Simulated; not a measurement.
## IrRu: the effect of functional

IrRu:

```
Ir Ru
1.0
     1.35707    0.78351    4.45509
    -1.35707    0.78351    4.45509
     0.00000   -1.56701    4.45509
Ir Ru
1 1
Direct
  0.00000 0.00000 0.00000
  0.50000 0.50000 0.50000
```

The cell comes from a database or a generator and needn't be the stable form of this composition.

The cell isn't the ideal one: volume scaled by 1.02.

Alike in all runs:

* Program: an electronic-structure code
* Task: single point
* Potentials or basis: all-electron LAPW, scalar-relativistic
* Cutoff: 283 eV (chosen from the basis error)
* Basis error allowed: 0.001 eV/atom
* k mesh: 11 × 11 × 11
* Occupations: fermi-dirac, width 0.05 eV
* Spin: no spin polarisation

```csv
functional,pressure (GPa)
LDA,-18.1
PBEsol,?
r2SCAN,-8.4
```

What does the run with functional PBEsol give?

Pressure -12.5 GPa.

Wall-clock times with 2 atoms in the input: LDA single point, 76 s; PBEsol single point, 77 s; r2SCAN single point, 1.7 min. They ran on one thread of Intel Xeon at 2.7 GHz. This isn't a like-for-like benchmark. The hosts were shared, and the program was a development build.
